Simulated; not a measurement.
# IrRu: which structure is lowest, part 2 of 4

2 trial structures of IrRu are relaxed, then compared.

DFT PBE, scalar-relativistic, plane waves, PAW. The steps go on from the part before.

**4. The relaxation (candidate A)**

Contents of input.yaml:

```yaml
crystal:
  lattice:
    - [2.7553562507, 0.0, 0.0]
    - [-1.3776781254, 2.3862085096, 0.0]
    - [0.0, 0.0, 4.3212336664]
  atoms:
    - { symbol: Ru, position: [0.6666666667, 0.3333333333, 0.0] }
    - { symbol: Ir, position: [0.0, 0.0, 0.5] }
basis:
  ecutwfc: 420
kpoints:
  mp_grid: { grid: [24, 24, 14] }
hamiltonian:
  xc: pbe
scf:
  occupations: { method: gaussian, width: 0.1 }
output:
  forces: true
  stress: true
  eigenvalues: true
relax:
  adjacent_minimum: "off"
  f_tol: 0.01
  max_steps: 80
  cell: { stress_tol: 0.05 }
```

Run with:

```console
dft run input.yaml --threads 1 --pin off --max-ram 2560MiB --backend cpu --events-out ev --progress --plain --runs-dir out
```

The program printed:

```text
Warning: RAYON_NUM_THREADS=1 ignored (pool sized by the plan → 1); use --threads N
Engine: dft, aarch64-unknown-linux-gnu
Pseudopotentials: kind: paw
Pseudopotential: Ru, paw, valence charge 16, recommended cutoff 420 eV (normal), Ru.paw
Pseudopotential: Ir, paw, valence charge 17, recommended cutoff 420 eV (normal), Ir.paw
Functional definition: PBE
  parameter kappa = 0.804
  parameter beta = 0.06672455060314922
  exchange = pbe_x(kappa = kappa, mu = beta*pi^2/3)
  correlation = pbe_c(beta = beta)
Crystal: 2 atoms, lattice volume = 28.411 Å³
Basis set: ecut = 420 eV, 561 PW (Γ), exchange–correlation on 40×40×60 points (8 copies of the dense FFT grid, shifted against one another)
Bands: 21, of which v1, the nominal top of the filled ones, is band 17 counted from 1 (16 counted from 0)
Symmetry: 12 space group operations
Space group: P-6m2 (ITA 187), of the structure as read, at distance tolerance 3.1e-5 Å
k-points: 488 of 8064 (time reversal used)
Non-local potential: Ru, projectors of the file, l = 0: 3, l = 1: 2, l = 2: 2, l = 3: 1
Non-local potential: Ir, projectors of the file, l = 0: 3, l = 1: 2, l = 2: 2, l = 3: 1
PAW form: soft (Blöchl's): semilocal exchange-correlation on the pseudo side does not see the compensation charge
PAW one-centre angular grid: Ru, 590 points (default); XC on 64 Gauss nodes
PAW one-centre angular grid: Ir, 590 points (default); XC on 64 Gauss nodes
Initial density: superposition of atomic densities (neutral atoms: chi_scale 0, normalization atom), corrected by the library's trained network
Initial wavefunctions: pseudopotential atomic-orbital guess
Functional: x = pbe(κ = 0.804, μ = 0.2195149727645171), c = pbe(β = 0.06672455060314922)
SCF iter   1: F=—  HF=-17814.057361 eV  |F-HF|=—  |Δ(HF+E_count)|=         —  Δρ=7.80e-3  dr2=7.56e-3  ethr=1.77e-3  ⟨swp⟩=4.3  Hψ=39137  notcnv=0
preconditioner: auto → none  [metal: Δε(μ)=0.001 eV  Ē_g=7.640 eV  σ=0.100 eV  W_gap=0.01  n_scr=8 (ndim 8)  ℏωp=28.7 eV  f_vac=0.000  D(μ)=2.03/eV (n_scr^D=22)  sad-step TF]
SCF iter   2: F=—  HF=-17814.060736 eV  |F-HF|=—  |Δ(HF+E_count)|=   3.38e-3  Δρ=4.74e-3  dr2=4.06e-3  ethr=2.29e-5  ⟨swp⟩=2.4  Hψ=20774  notcnv=0
SCF iter   3: F=—  HF=-17814.061877 eV  |F-HF|=—  |Δ(HF+E_count)|=   1.14e-3  Δρ=3.54e-4  dr2=5.96e-5  ethr=1.23e-5  ⟨swp⟩=2.5  Hψ=14102  notcnv=0
SCF iter   4: F=—  HF=-17814.061886 eV  |F-HF|=—  |Δ(HF+E_count)|=   8.36e-6  Δρ=1.87e-4  dr2=9.17e-6  ethr=1.80e-7  ⟨swp⟩=2.1  Hψ=17078  notcnv=0
SCF iter   5: F=—  HF=-17814.061884 eV  |F-HF|=—  |Δ(HF+E_count)|=   1.50e-6  Δρ=2.97e-5  dr2=1.89e-7  ethr=2.78e-8  ⟨swp⟩=2.4  Hψ=15864  notcnv=0
SCF iter   6: F=-17814.061884 eV  HF=-17814.061884 eV  |F-HF|=1.19e-9  |Δ(HF+E_count)|=   6.84e-9  Δρ=4.69e-6  dr2=3.00e-9  ethr=3.03e-10  ⟨swp⟩=5.2  Hψ=38723  notcnv=0
SCF 1 converged in 6 iterations: F = -17814.061884 eV  dr2 = 3.00e-9
relax step   1: F+E_penalty+E_count = -17814.06188410 eV  Δ(F+E_penalty+E_count) = +0.000e0 eV  max|allowed force component| = 4.626e-17 eV/Å  Δτ_max = 0.0000 Å  P = -1.432 GPa  Ω = 28.411 Å³  (6 SCF iters, dr2 threshold 1.00e-7 eV, accepted)
Crystal: 2 atoms, lattice volume = 28.006 Å³
Basis set: ecut = 420 eV, 549 PW (Γ), exchange–correlation on 40×40×60 points (8 copies of the dense FFT grid, shifted against one another)
Initial density: handed on by an earlier stage of this run
Initial wavefunctions: those handed on with the density
iter 1 solved again at ethr=2.11e-6 eV; its pass at ethr=3.10e-3 eV (dr2=6.98e-4 eV) is discarded
SCF iter   1: F=—  HF=-17814.060939 eV  |F-HF|=—  |Δ(HF+E_count)|=         —  Δρ=1.99e-3  dr2=6.85e-4  ethr=2.11e-6  ⟨swp⟩=2.3  Hψ=60605  notcnv=0
preconditioner: auto → none  [metal: Δε(μ)=0.002 eV  Ē_g=7.754 eV  σ=0.100 eV  W_gap=0.01  n_scr=8 (ndim 8)  ℏωp=28.9 eV  f_vac=0.000  D(μ)=2.03/eV (n_scr^D=22)]
SCF iter   2: F=—  HF=-17814.060824 eV  |F-HF|=—  |Δ(HF+E_count)|=   1.14e-4  Δρ=9.03e-4  dr2=1.04e-4  ethr=2.08e-6  ⟨swp⟩=2.5  Hψ=15167  notcnv=0
SCF iter   3: F=—  HF=-17814.060821 eV  |F-HF|=—  |Δ(HF+E_count)|=   3.47e-6  Δρ=1.71e-4  dr2=4.39e-6  ethr=3.14e-7  ⟨swp⟩=1.2  Hψ=11306  notcnv=0
iter 4 did not close the SCF: its close was put off for the readings that it lacked (scf_convergence_deferred on its scf_iter line)
SCF iter   4: F=-17814.060821 eV  HF=-17814.060821 eV  |F-HF|=3.29e-8  |Δ(HF+E_count)|=   7.43e-8  Δρ=3.49e-5  dr2=7.85e-8  ethr=1.33e-8  ⟨swp⟩=2.2  Hψ=15739  notcnv=0
iter 5 did not close the SCF: its close was put off for the readings that it lacked (scf_convergence_deferred on its scf_iter line)
SCF iter   5: F=-17814.060821 eV  HF=-17814.060821 eV  |F-HF|=3.39e-9  |Δ(HF+E_count)|=   3.96e-8  Δρ=7.19e-6  dr2=6.45e-9  ethr=2.38e-10  ⟨swp⟩=2.2  Hψ=15705  notcnv=0
SCF iter   6: F=-17814.060821 eV  HF=-17814.060821 eV  |F-HF|=7.28e-12  |Δ(HF+E_count)|=  9.02e-10  Δρ=8.08e-7  dr2=5.10e-11  ethr=1.95e-11  ⟨swp⟩=1.9  Hψ=30979  notcnv=0
SCF 2 converged in 6 iterations: F = -17814.060821 eV  dr2 = 5.10e-11
relax step   2: F+E_penalty+E_count = -17814.06082097 eV  Δ(F+E_penalty+E_count) = +1.063e-3 eV  max|allowed force component| = 1.018e-16 eV/Å  Δτ_max = 0.0000 Å  P = +3.084 GPa  Ω = 28.006 Å³  energy of the carried Pulay correction = +1.661e-4 eV  (6 SCF iters, dr2 threshold 2.00e-7 eV, rejected (line search))
Crystal: 2 atoms, lattice volume = 28.318 Å³
Basis set: ecut = 420 eV, 573 PW (Γ), exchange–correlation on 40×40×60 points (8 copies of the dense FFT grid, shifted against one another)
iter 1 solved again at ethr=6.68e-7 eV; its pass at ethr=3.10e-3 eV (dr2=2.20e-4 eV) is discarded
SCF iter   1: F=—  HF=-17814.066839 eV  |F-HF|=—  |Δ(HF+E_count)|=         —  Δρ=1.23e-3  dr2=2.65e-4  ethr=6.68e-7  ⟨swp⟩=3.0  Hψ=60208  notcnv=0
preconditioner: auto → none  [metal: Δε(μ)=0.001 eV  Ē_g=7.661 eV  σ=0.100 eV  W_gap=0.01  n_scr=8 (ndim 8)  ℏωp=28.8 eV  f_vac=0.000  D(μ)=2.03/eV (n_scr^D=22)]
SCF iter   2: F=—  HF=-17814.066795 eV  |F-HF|=—  |Δ(HF+E_count)|=   4.48e-5  Δρ=5.47e-4  dr2=3.55e-5  ethr=6.68e-7  ⟨swp⟩=2.2  Hψ=14288  notcnv=0
SCF iter   3: F=—  HF=-17814.066801 eV  |F-HF|=—  |Δ(HF+E_count)|=   6.82e-6  Δρ=1.14e-4  dr2=1.98e-6  ethr=1.08e-7  ⟨swp⟩=1.0  Hψ=10278  notcnv=0
SCF iter   4: F=—  HF=-17814.066799 eV  |F-HF|=—  |Δ(HF+E_count)|=   2.60e-6  Δρ=2.03e-5  dr2=2.93e-8  ethr=6.01e-9  ⟨swp⟩=2.2  Hψ=16029  notcnv=0
SCF iter   5: F=—  HF=-17814.066799 eV  |F-HF|=—  |Δ(HF+E_count)|=   1.42e-8  Δρ=5.09e-6  dr2=2.75e-9  ethr=8.88e-11  ⟨swp⟩=2.2  Hψ=16514  notcnv=0
SCF iter   6: F=—  HF=-17814.066799 eV  |F-HF|=—  |Δ(HF+E_count)|=  1.56e-10  Δρ=5.65e-7  dr2=2.23e-11  ethr=8.35e-12  ⟨swp⟩=2.3  Hψ=16148  notcnv=0
SCF iter   7: F=-17814.066799 eV  HF=-17814.066799 eV  |F-HF|=0.00e0  |Δ(HF+E_count)|=  7.28e-12  Δρ=9.14e-8  dr2=6.26e-13  ethr=1.00e-12  ⟨swp⟩=5.0  Hψ=41833  notcnv=0
SCF 3 converged in 7 iterations: F = -17814.066799 eV  dr2 = 6.26e-13
relax step   3: F+E_penalty+E_count = -17814.06679886 eV  Δ(F+E_penalty+E_count) = -4.915e-3 eV  max|allowed force component| = 3.701e-17 eV/Å  Δτ_max = 0.0000 Å  P = -0.548 GPa  Ω = 28.318 Å³  energy of the carried Pulay correction = +3.251e-5 eV  (7 SCF iters, accepted)
Crystal: 2 atoms, lattice volume = 28.255 Å³
iter 1 solved again at ethr=4.01e-8 eV; its pass at ethr=3.10e-3 eV (dr2=1.32e-5 eV) is discarded
SCF iter   1: F=—  HF=-17814.067000 eV  |F-HF|=—  |Δ(HF+E_count)|=         —  Δρ=2.01e-4  dr2=8.43e-6  ethr=4.01e-8  ⟨swp⟩=3.2  Hψ=54392  notcnv=0
preconditioner: auto → none  [metal: Δε(μ)=0.004 eV  Ē_g=7.682 eV  σ=0.100 eV  W_gap=0.02  n_scr=8 (ndim 8)  ℏωp=28.8 eV  f_vac=0.000  D(μ)=2.04/eV (n_scr^D=22)]
SCF iter   2: F=—  HF=-17814.067005 eV  |F-HF|=—  |Δ(HF+E_count)|=   4.67e-6  Δρ=8.48e-5  dr2=8.87e-7  ethr=2.55e-8  ⟨swp⟩=2.2  Hψ=14117  notcnv=0
iter 3 did not close the SCF: its close was put off for the readings that it lacked (scf_convergence_deferred on its scf_iter line)
SCF iter   3: F=-17814.067005 eV  HF=-17814.067005 eV  |F-HF|=2.20e-8  |Δ(HF+E_count)|=   1.40e-8  Δρ=2.14e-5  dr2=7.86e-8  ethr=2.69e-9  ⟨swp⟩=1.2  Hψ=11450  notcnv=0
iter 4 did not close the SCF: its close was put off for the readings that it lacked (scf_convergence_deferred on its scf_iter line)
SCF iter   4: F=-17814.067005 eV  HF=-17814.067005 eV  |F-HF|=3.64e-11  |Δ(HF+E_count)|=   4.96e-9  Δρ=2.87e-6  dr2=7.79e-10  ethr=2.38e-10  ⟨swp⟩=2.6  Hψ=16381  notcnv=0
iter 5 did not close the SCF: its close was put off for the readings that it lacked (scf_convergence_deferred on its scf_iter line)
SCF iter   5: F=-17814.067005 eV  HF=-17814.067005 eV  |F-HF|=4.00e-11  |Δ(HF+E_count)|=  1.96e-10  Δρ=8.66e-7  dr2=8.11e-11  ethr=2.36e-12  ⟨swp⟩=2.2  Hψ=15791  notcnv=0
SCF iter   6: F=-17814.067005 eV  HF=-17814.067005 eV  |F-HF|=3.64e-12  |Δ(HF+E_count)|=  3.64e-12  Δρ=8.36e-8  dr2=6.31e-13  ethr=1.00e-12  ⟨swp⟩=1.0  Hψ=22449  notcnv=0
SCF 4 converged in 6 iterations: F = -17814.067005 eV  dr2 = 6.31e-13
relax step   4: F+E_penalty+E_count = -17814.06700475 eV  Δ(F+E_penalty+E_count) = -2.059e-4 eV  max|allowed force component| = 4.626e-17 eV/Å  Δτ_max = 0.0000 Å  P = +0.161 GPa  Ω = 28.255 Å³  energy of the carried Pulay correction = +6.029e-5 eV  (6 SCF iters, dr2 threshold 2.00e-7 eV, accepted)
Crystal: 2 atoms, lattice volume = 28.269 Å³
iter 1 solved again at ethr=1.74e-9 eV; its pass at ethr=3.10e-3 eV (dr2=5.73e-7 eV) is discarded
SCF iter   1: F=—  HF=-17814.066999 eV  |F-HF|=—  |Δ(HF+E_count)|=         —  Δρ=3.91e-5  dr2=5.94e-7  ethr=1.74e-9  ⟨swp⟩=2.0  Hψ=50301  notcnv=0
preconditioner: auto → none  [metal: Δε(μ)=0.004 eV  Ē_g=7.678 eV  σ=0.100 eV  W_gap=0.02  n_scr=8 (ndim 8)  ℏωp=28.8 eV  f_vac=0.000  D(μ)=2.04/eV (n_scr^D=22)]
SCF iter   2: F=—  HF=-17814.067005 eV  |F-HF|=—  |Δ(HF+E_count)|=   6.06e-6  Δρ=1.61e-5  dr2=9.05e-8  ethr=1.74e-9  ⟨swp⟩=2.0  Hψ=13782  notcnv=0
iter 3 did not close the SCF: its close was put off for the readings that it lacked (scf_convergence_deferred on its scf_iter line)
SCF iter   3: F=-17814.067005 eV  HF=-17814.067005 eV  |F-HF|=4.25e-9  |Δ(HF+E_count)|=   3.90e-9  Δρ=4.00e-6  dr2=5.76e-9  ethr=2.74e-10  ⟨swp⟩=1.0  Hψ=10248  notcnv=0
iter 4 did not close the SCF: its close was put off for the readings that it lacked (scf_convergence_deferred on its scf_iter line)
SCF iter   4: F=-17814.067005 eV  HF=-17814.067005 eV  |F-HF|=0.00e0  |Δ(HF+E_count)|=  3.71e-10  Δρ=5.09e-7  dr2=2.44e-11  ethr=1.74e-11  ⟨swp⟩=2.3  Hψ=16159  notcnv=0
iter 5 did not close the SCF: its close was put off for the readings that it lacked (scf_convergence_deferred on its scf_iter line)
SCF iter   5: F=-17814.067005 eV  HF=-17814.067005 eV  |F-HF|=1.09e-11  |Δ(HF+E_count)|=  7.28e-12  Δρ=1.50e-7  dr2=2.50e-12  ethr=1.00e-12  ⟨swp⟩=1.2  Hψ=10478  notcnv=0
iter 6 did not close the SCF: its close was put off for the readings that it lacked (scf_convergence_deferred on its scf_iter line)
SCF iter   6: F=-17814.067005 eV  HF=-17814.067005 eV  |F-HF|=3.64e-12  |Δ(HF+E_count)|=    0.00e0  Δρ=1.68e-8  dr2=2.94e-14  ethr=1.00e-12  ⟨swp⟩=1.0  Hψ=10248  notcnv=0
SCF iter   7: F=-17814.067005 eV  HF=-17814.067005 eV  |F-HF|=7.28e-12  |Δ(HF+E_count)|=  7.28e-12  Δρ=2.52e-9  dr2=5.31e-16  ethr=1.00e-12  ⟨swp⟩=1.0  Hψ=22450  notcnv=0
SCF 5 converged in 7 iterations: F = -17814.067005 eV  dr2 = 5.31e-16
relax step   5: F+E_penalty+E_count = -17814.06700524 eV  Δ(F+E_penalty+E_count) = -4.860e-7 eV  max|allowed force component| = 2.776e-17 eV/Å  Δτ_max = 0.0000 Å  P = +0.000 GPa  Ω = 28.269 Å³  energy of the carried Pulay correction = +5.372e-5 eV  (7 SCF iters, dr2 threshold 8.93e-8 eV, accepted)
Initial wavefunctions: pseudopotential atomic-orbital guess (no wavefunctions were taken with the density)
iter 1 solved again at ethr=8.44e-9 eV; its pass at ethr=3.10e-3 eV (dr2=2.78e-6 eV) is discarded
SCF iter   1: F=—  HF=-17814.066933 eV  |F-HF|=—  |Δ(HF+E_count)|=         —  Δρ=5.90e-5  dr2=6.35e-8  ethr=8.44e-9  ⟨swp⟩=3.1  Hψ=71235  notcnv=0
SCF iter   2: F=—  HF=-17814.066940 eV  |F-HF|=—  |Δ(HF+E_count)|=   7.30e-6  Δρ=2.81e-5  dr2=1.08e-8  ethr=1.92e-10  ⟨swp⟩=2.6  Hψ=17867  notcnv=0
SCF iter   3: F=—  HF=-17814.066941 eV  |F-HF|=—  |Δ(HF+E_count)|=   2.92e-7  Δρ=4.30e-6  dr2=2.66e-10  ethr=3.28e-11  ⟨swp⟩=2.1  Hψ=18302  notcnv=0
iter 4 did not close the SCF: its close was put off for the readings that it lacked (scf_convergence_deferred on its scf_iter line)
SCF iter   4: F=-17814.066941 eV  HF=-17814.066941 eV  |F-HF|=2.55e-11  |Δ(HF+E_count)|=   7.29e-9  Δρ=4.59e-7  dr2=1.81e-11  ethr=1.00e-12  ⟨swp⟩=2.6  Hψ=16537  notcnv=0
iter 5 did not close the SCF: its close was put off for the readings that it lacked (scf_convergence_deferred on its scf_iter line)
SCF iter   5: F=-17814.066941 eV  HF=-17814.066941 eV  |F-HF|=1.46e-11  |Δ(HF+E_count)|=  4.73e-11  Δρ=8.84e-8  dr2=1.01e-12  ethr=1.00e-12  ⟨swp⟩=1.0  Hψ=10248  notcnv=0
iter 6 did not close the SCF: its close was put off for the readings that it lacked (scf_convergence_deferred on its scf_iter line)
SCF iter   6: F=-17814.066941 eV  HF=-17814.066941 eV  |F-HF|=7.28e-12  |Δ(HF+E_count)|=  7.28e-12  Δρ=1.01e-8  dr2=1.65e-14  ethr=1.00e-12  ⟨swp⟩=1.0  Hψ=10248  notcnv=0
iter 7 did not close the SCF: its close was put off for the readings that it lacked (scf_convergence_deferred on its scf_iter line)
SCF iter   7: F=-17814.066941 eV  HF=-17814.066941 eV  |F-HF|=3.64e-12  |Δ(HF+E_count)|=  3.64e-12  Δρ=2.90e-9  dr2=1.35e-15  ethr=1.00e-12  ⟨swp⟩=1.0  Hψ=10248  notcnv=0
SCF iter   8: F=-17814.066941 eV  HF=-17814.066941 eV  |F-HF|=3.64e-12  |Δ(HF+E_count)|=  3.64e-12  Δρ=6.19e-10  dr2=2.79e-17  ethr=1.00e-12  ⟨swp⟩=2.1  Hψ=29959  notcnv=0
SCF 6 converged in 8 iterations: F = -17814.066941 eV  dr2 = 2.79e-17
relax step   6: F+E_penalty+E_count = -17814.06694068 eV  Δ(F+E_penalty+E_count) = +6.456e-5 eV  max|allowed force component| = 7.401e-17 eV/Å  Δτ_max = 0.0000 Å  P = +0.004 GPa  Ω = 28.269 Å³  stress off target by 6.76e-3 GPa  SCF on the basis re-selected at this cell (its energy is not comparable with the rows above)  (8 SCF iters)
basis re-selected at this cell: Δ(F+E_penalty+E_count) = +6.456e-5 eV, ΔP = +0.003 GPa vs the last step (what re-selecting the basis moved, of the pressure what is left beyond the Pulay correction that the steps carried, after the strain that the cell walked since its last selection, with what the two solves' SCF thresholds leave and, on support functions, any second-order correction that the steps lacked; it is no measure of the basis error at this ecutwfc). This SCF's stress stands 6.76e-3 GPa from its target on what of the cell is left free (relax.cell.stress_tol is 5.00e-2 GPa) and its largest allowed force component is 7.40e-17 eV/Å (relax.f_tol is 1.00e-2 eV/Å): within both
SCF converged after 8 iterations
Free energy (F): -17814.066941 eV
Harris-Foulkes:  -17814.066941 eV  (|F-HF|=3.64e-12)
Internal energy: -17814.056753 eV  (E = F + TS)
E sigma→0 (E₀):  -17814.061847 eV
Entropy (-TS):   -0.010187 eV (-5.094 meV/atom)
Fermi energy:    24.247388 eV
--- Per-component energies (eV) ---
  E_band       = -153.312072
  E_kinetic    = 1135.702999
  E_local      = -2365.684943  (includes V_loc(G=0)·N_el)
  E_nonlocal   = 415.646532
  E_hartree    = 826.642092
  E_xc         = -458.258930
  E_vxc        = -538.991051  (∫ρ·V_xc dr)
  E_paw        = -12683.973012  (= ΣΔE_a)
  E_vpaw       = -453.269690  (= ΣTr[D̂ρ^β])
  E_aug_tail   = -0.000104  (compensation charges beyond the density's cutoff)
  E_ewald      = -4684.131388
  E_smearing   = -0.010187  (= −TS)
  E_closure    = -0.000000  (closes the sum)
  Σ components = -17814.066941   (vs F -17814.066941, Δ=0.00e0)
--- Forces (eV/Å), atoms counted from 1 ---
  atom   1  Ru    -0.00000000     0.00000000     0.00000000
  atom   2  Ir     0.00000000     0.00000000     0.00000000
  max |Σ_I F_I| component: 3.70e-17 eV/Å
--- Stress (GPa, compression-positive) ---
        0.006765       0.000000       0.000000
        0.000000       0.006765       0.000000
        0.000000       0.000000      -0.002360
  P = ⅓ Tr σ = 0.0037 GPa (0.037 kbar)
--- Band table (eV; the first three rows and the last of 488) ---
  k-point 0: bands = ["-68.6449", "-48.9595", "-25.5644", "-25.2295", "-25.2295", "-18.9914", "-18.5518", "-18.5518", "14.3531", "17.3266", "20.7371", "20.7371", "21.1926", "21.9625", "21.9625", "22.2166", "22.2166", "24.4548", "24.8894", "24.8894", "32.8419"]
  k-point 1: bands = ["-68.6449", "-48.9595", "-25.5631", "-25.2294", "-25.2294", "-18.9937", "-18.5518", "-18.5518", "14.4029", "17.3476", "20.7120", "20.7120", "21.1631", "21.8807", "21.8807", "22.3349", "22.3349", "24.2432", "24.8927", "24.8927", "33.1245"]
  k-point 2: bands = ["-68.6449", "-48.9597", "-25.5596", "-25.2294", "-25.2294", "-19.0002", "-18.5520", "-18.5520", "14.5481", "17.4088", "20.6509", "20.6509", "21.0780", "21.7406", "21.7406", "22.5751", "22.5751", "23.6905", "24.8945", "24.8945", "33.8914"]
  k-point 487: bands = ["-68.6012", "-48.8572", "-25.6238", "-25.6124", "-25.4652", "-19.0114", "-19.0009", "-18.9108", "18.7130", "18.7735", "19.4030", "19.4082", "20.2917", "21.3108", "22.3554", "22.6327", "24.7449", "25.0179", "31.7348", "31.7887", "32.0121"]
--- Relaxed structure (5 steps of the walk, 4 accepted, 1 SCFs on fresh bases) ---
  F+E_penalty+E_count = -17814.06694068 eV   max|allowed force component| = 7.401e-17 eV/Å   (the final SCF, on the basis selected at the relaxed cell)
  cell:  # Å, volume = 28.2685 Å³
    - [2.7384939391039516, 2.869089260859693e-11, 1.3912662968012968e-33]
    - [-1.3692469695768228, 2.371605319359392, -6.956331484132717e-34]
    - [2.181927204192182e-33, 0.0, 4.3526039354879895]
  atoms:
    - { symbol: Ru, position: [0.6666666666666666, 0.3333333333333334, 2.1382117680737565e-50] }
    - { symbol: Ir, position: [-3.700743415524894e-17, 4.842652944538842e-34, 0.5] }
```

It took 2.3 min on 1 thread of Arm Neoverse V2, shared host; peak memory 0.58 GiB.

The steps of the relaxation:

| step | E - E(step 1) (eV/cell) | largest force component (eV/Å) | pressure (GPa) | volume (Å³) |
| --- | --- | --- | --- | --- |
| 1 | 0.0000 | 0.0000 | -1.43 | 28.41 |
| 2 | 0.0011 | 0.0000 | 3.08 | 28.01 |
| 3 | -0.0049 | 0.0000 | -0.55 | 28.32 |
| 4 | -0.0051 | 0.0000 | 0.16 | 28.25 |
| 5 | -0.0051 | 0.0000 | 0.00 | 28.27 |
| 6 | -0.0051 | 0.0000 | 0.00 | 28.27 |

Step 1 is the start. Step 6 repeats the geometry before it on a plane-wave basis chosen anew for that cell, so its energy need not be comparable with the rows above. Step 2 was tried and not accepted.

|  | before | after | change |
| --- | --- | --- | --- |
| a (Å) | 2.755 | 2.738 | -0.6 % |
| b (Å) | 2.755 | 2.738 | -0.6 % |
| c (Å) | 4.321 | 4.353 | +0.7 % |
| volume (Å³/atom) | 14.21 | 14.13 | -0.5 % |
| shortest distance (Å) | 2.683 | 2.690 | +0.3 % |
| space group (0.01 Å) | P-6m2 | P-6m2 | same |

Forces and stress were held to the start's 12 operations: a distortion of lower symmetry was not tested.

**5. Candidate B: structure listed in a database for this formula (R-3m, No. 166)**

The structure is trigonal, space group R-3m (No. 166). The conventional cell has a = 2.696 Å, b = 2.696 Å, c = 13.277 Å, α = 90.00°, β = 90.00°, γ = 120.00°. Ru (site symmetry -3m) is surrounded by 6 Ru at 2.70 Å and 6 Ir at 2.71 Å. Ir (site symmetry -3m) has 6 Ir at 2.70 Å and 6 Ru at 2.71 Å as nearest neighbours.

```cif
data_structure
_symmetry_space_group_name_H-M 'P 1'
_symmetry_Int_Tables_number 1
_cell_length_a 4.6916
_cell_length_b 4.6916
_cell_length_c 4.6916
_cell_angle_alpha 33.399
_cell_angle_beta 33.399
_cell_angle_gamma 33.399
_cell_volume 27.86
loop_
_atom_site_label
_atom_site_type_symbol
_atom_site_fract_x
_atom_site_fract_y
_atom_site_fract_z
_atom_site_occupancy
Ru1 Ru 0.50000 0.50000 0.50000 1
Ir1 Ir 0.00000 0.00000 0.00000 1
```

**6. Probe: one point at the start (candidate B)**

Contents of input.yaml:

```yaml
crystal:
  lattice:
    - [1.3481429083, 0.778350671, 4.4257826307]
    - [-1.3481429083, 0.778350671, 4.4257826307]
    - [0.0, -1.556701342, 4.4257826307]
  atoms:
    - { symbol: Ru, position: [0.5, 0.5, 0.5] }
    - { symbol: Ir, position: [0.0, 0.0, 0.0] }
basis:
  ecutwfc: 420
kpoints:
  mp_grid: { grid: [6, 6, 6] }
hamiltonian:
  xc: pbe
scf:
  occupations: { method: gaussian, width: 0.1 }
  lower_state_search: "off"
output:
  forces: true
  stress: true
  eigenvalues: true
```

Run with:

```console
dft run input.yaml --threads 1 --pin off --max-ram 2560MiB --backend cpu --events-out ev --progress --plain --runs-dir out
```

The program printed, shortened:

```text
[...]
SCF converged after 6 iterations
Free energy (F): -17813.859196 eV
[...]
E sigma→0 (E₀):  -17813.849310 eV
Entropy (-TS):   -0.019772 eV (-9.886 meV/atom)
Fermi energy:    24.462628 eV
[...]
--- Forces (eV/Å), atoms counted from 1 ---
  atom   1  Ru     0.00000000     0.00000000    -0.00000000
  atom   2  Ir    -0.00000000     0.00000000    -0.00000000
[...]
--- Stress (GPa, compression-positive) ---
        8.874504       0.000000       0.000000
        0.000000       8.874504       0.000000
        0.000000      -0.000000       2.717942
  P = ⅓ Tr σ = 6.8223 GPa (68.223 kbar)
--- Band table (eV; the first three rows and the last of 32) ---
  k-point 0: bands = ["-68.1152", "-48.6537", "-25.0741", "-24.6525", "-24.6525", "-18.6354", "-18.2122", "-18.2122", "14.6741", "17.6316", "20.9336", "20.9336", "21.2789", "21.5263", "21.5263", "23.8653", "23.8653", "24.5468", "25.8056", "25.8056", "33.1239"]
[...]
```

It took 1.1 s on 1 thread of Arm Neoverse V2, shared host; peak memory 0.29 GiB.

From the probe: pressure 6.8 GPa, largest force 0.00 eV/Å, gap on this mesh none (metal). With stress or forces this large, a rough relaxation on a coarse mesh goes ahead of the careful one.

[end of part 2 of 4]
